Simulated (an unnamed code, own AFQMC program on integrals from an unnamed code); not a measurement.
# MnCH₂ (sextet): AFQMC on the coupled-cluster ladder at distance Mn1–C2 = 1.811 Å, def2-SVP, part 2 of 2

unnamed code, Gaussian basis, and an in-house AFQMC program on its integrals; all values are calculated; def2-SVP, frozen cores.

## Step 12: CCSDT(Q) on ROHF

The input, in.yaml:

```yaml
crystal:
  periodic: [false, false, false]
  atoms:
    - {symbol: Mn, position_ang: [0.000000, 0.000000, 0.387003]}
    - {symbol: C, position_ang: [0.000000, 0.000000, -1.423997]}
    - {symbol: H, position_ang: [0.000000, 0.890458, -2.062603]}
    - {symbol: H, position_ang: [0.000000, -0.890458, -2.062603]}
basis:
  gaussian: {orbitals: def2-SVP}
magnetization: {spin_polarized: false, initial_magnetization: 5}
correlation: {method: ccsdt_q, electrons: outside_noble_gas}
```

Run with:

```console
$ dft run in.yaml --threads 1 --pin off --events-out ev --progress --plain --max-ram 24576MiB --backend cuda --devices 0, --max-vram 18GiB
```

The program printed, shortened:

```text
Functional definition: HF
  name "HF"
  cite "Fock, Z. Phys. 61, 126 (1930) doi:10.1007/BF01340294"
  parent pbe
[...]
1089 factors; integrals over basis functions are off by at most 2.1e-7 eV
[...]
mean field -32340.96829136 eV, -1188.5086632119 hartree, gradient 4.7e-6 eV, S^2 8.750000; 30 other end points of the search recorded, 0 dependent functions left out
[...]
determinant -32340.96829136 eV, -1188.5086632119 hartree, with singles and doubles -32348.75877466 eV, -1188.7949581925 hartree
determinant -32340.95739151 eV, -1188.5082626498 hartree, with singles and doubles -32348.77588408 eV, -1188.7955869521 hartree
determinant -32340.49334509 eV, -1188.4912092585 hartree, with singles and doubles -32348.81744098 eV, -1188.7971141400 hartree
determinant -32340.08195619 eV, -1188.4760909950 hartree, with singles and doubles -32348.69045860 eV, -1188.7924476237 hartree
[...]
determinant -32339.22118046 eV, -1188.4444580704 hartree, with singles and doubles -32348.93015253 eV, -1188.8012562131 hartree
determinant -32339.22118046 eV, -1188.4444580704 hartree, with singles and doubles -32349.40782884 eV, -1188.8188104936 hartree
unrestricted determinant -32343.48561529 eV, -1188.6011731599 hartree, S^2 9.6837
10 core orbitals not correlated: weight in the atoms' cores, before any rotation towards them, 0.999 or more for the frozen orbitals, at most 0.000 for the correlated occupied ones
reference -32339.65834051 eV, -1188.4605234061 hartree; 9, 4 occupied and 36, 41 virtual orbitals, 1089 factors
second order -7.91852229 eV of doubles, -0.13576209 eV of singles
cycle   1  -9.75210078 eV  change   -3.2e-6 eV  update   4.9e-2
[...]
cycle  40  -10.11099384 eV  change   -1.8e-7 eV  update   8.7e-7
perturbative correction -0.05240971 eV, -0.0019260213 hartree
WARN: these amplitudes may be one of several solutions (largest doubles amplitude 0.29, level shift 1.97 eV)
Total energy: -32349.82174406 eV, -1188.8340215975 hartree
```

Run time: 77 s. Hardware: 1 × NVIDIA H100 80GB HBM3 with 1 thread of AMD EPYC 7R13 (Zen 3), shared host; peak host memory 1.5 GiB.

From the report: correlation -10.1634 eV; T1 0.111; largest double amplitude 0.29. The report flags that the cluster equations may have other roots.

## Step 13: Phaseless AFQMC, CISD trial on ROHF

It reads the integrals that the CCSD(T) run on this determinant wrote.

Run with:

```console
$ afqmc ham --method phaseless --trial cisd --walkers 4000 --populations 20 --least-time 60 --time-step 0.005 --steps-per-block 50 --equilibration-blocks 40 --max-blocks 4000 --target-error 0.00021 --factor-cut 1e-05 --start spin_pure --seed 2310 --release-times 0.24,0.6,1.2,1.8,2.6 --release-step 0.04 --release-every 3 --taylor-order 6
```

The program printed:

```text
orbitals 45  electrons 9 4  factors 395 of 607
reference energy -1188.46052163 Eh
CCSD correlation -0.35838300 Eh in 23 cycles, weight of the determinant in the CISD state 0.5546
energy of the start -1188.818901 Eh
 block  time / (1/Eh)  mean weight  energy / Eh
     1     0.250  1.0000  -1188.812135
     2     0.500  0.9997  -1188.814412
     3     0.750  1.0001  -1188.818335
     4     1.000  1.0000  -1188.820054
     5     1.250  1.0000  -1188.822770
     6     1.500  0.9999  -1188.824098
     7     1.750  0.9999  -1188.825799
     8     2.000  1.0002  -1188.825298
     9     2.250  0.9999  -1188.825556
    10     2.500  0.9997  -1188.825984
    13     3.250  1.0000  -1188.828775
    16     4.000  0.9997  -1188.831127
    19     4.750  0.9998  -1188.829577
    22     5.500  0.9999  -1188.828493
    25     6.250  0.9999  -1188.830562
    28     7.000  1.0000  -1188.834567
    31     7.750  0.9995  -1188.832829
    34     8.500  0.9993  -1188.830570
    37     9.250  0.9999  -1188.830862
    40    10.000  0.9999  -1188.833210
    43    10.750  0.9997  -1188.832157
    46    11.500  1.0000  -1188.834002
    49    12.250  1.0001  -1188.831185
    52    13.000  1.0003  -1188.831377
    55    13.750  1.0000  -1188.832000
    58    14.500  1.0000  -1188.830664
    61    15.250  1.0000  -1188.831671
    64    16.000  1.0003  -1188.831806
    67    16.750  1.0000  -1188.833667
    70    17.500  1.0000  -1188.832479
    73    18.250  1.0004  -1188.829709
    76    19.000  0.9999  -1188.831228
    79    19.750  1.0005  -1188.830953
    82    20.500  1.0001  -1188.833017
    85    21.250  1.0002  -1188.830974
    88    22.000  0.9994  -1188.831203
    91    22.750  1.0000  -1188.831154
    94    23.500  0.9999  -1188.831249
    97    24.250  0.9999  -1188.831782
   100    25.000  0.9997  -1188.832060
   103    25.750  1.0002  -1188.829075
   106    26.500  1.0006  -1188.831406
   109    27.250  1.0001  -1188.830725
   112    28.000  1.0003  -1188.832285
   115    28.750  0.9997  -1188.829300
   118    29.500  1.0001  -1188.831646
error from the spread of 20 populations
released: time / (1/Eh)  energy / Eh  error  mean overlap
  0.24  -1188.831820  0.000254  0.9980
  0.60  -1188.832295  0.000245  0.9953
  1.20  -1188.832772  0.000320  0.9941
  1.80  -1188.832829  0.000282  0.9951
  2.60  -1188.832552  0.000335  0.9964
energy -1188.831291 +/- 0.000184 Eh
```

Energy -32349.7474 ± 0.0050 eV. Caveats: constraint bias not in the error; other roots.

## Step 14: AFQMC on the ladder

On the UHF determinant, counted from CCSDT(Q) (a yardstick, not exact):

```tsv
level	energy (eV)	from CCSDT(Q) (kcal/mol)	statistical error (kcal/mol)
HF	-32343.4856	+146.14	
MP2	-32348.7659	+24.38	
CCSD	-32349.5662	+5.92	
CCSD(T)	-32349.7322	+2.09	
CCSDT(Q)	-32349.8230	0.00	
Phaseless AFQMC, CISD trial, step 0.005, 4000 walkers	-32349.8259	-0.07	0.07
```

On the ROHF determinant, counted from CCSDT(Q) (a yardstick, not exact):

```tsv
level	energy (eV)	from CCSDT(Q) (kcal/mol)	statistical error (kcal/mol)
HF	-32339.6583	+234.37	
MP2	-32347.7125	+48.64	
CCSD	-32349.4104	+9.49	
CCSD(T)	-32349.6966	+2.89	
CCSDT(Q)	-32349.8217	0.00	
Phaseless AFQMC, CISD trial, step 0.005, 4000 walkers	-32349.7474	+1.71	0.12
```

The functionals' totals stand on their own zeros and serve differences with other points: PBE -32373.788 eV; r2SCAN -32380.761 eV; PBE0 -32374.626 eV; B3LYP -32382.385 eV; wB97M-V -32378.927 eV; B2PLYP -32372.456 eV.

## Step 15: Outcome

This closing draws on all 2 parts.

| quantity | value |
| --- | --- |
| CCSD(T) on UHF from CCSDT(Q) | +2.09 kcal/mol |
| Phaseless AFQMC, CISD trial on UHF from CCSDT(Q) | -0.07 ± 0.07 kcal/mol |
| CCSD(T) on ROHF from CCSDT(Q) | +2.89 kcal/mol |
| Phaseless AFQMC, CISD trial on ROHF from CCSDT(Q) | +1.71 ± 0.12 kcal/mol |

What this shows: On UHF the phaseless walk with the CISD trial lies -0.07 kcal/mol from CCSDT(Q), within three error bars. On ROHF the phaseless walk with the CISD trial lies +1.71 kcal/mol from CCSDT(Q), 15 times its error bar. Error bars are statistical and leave out the constraint, the time step and what remains of the start.
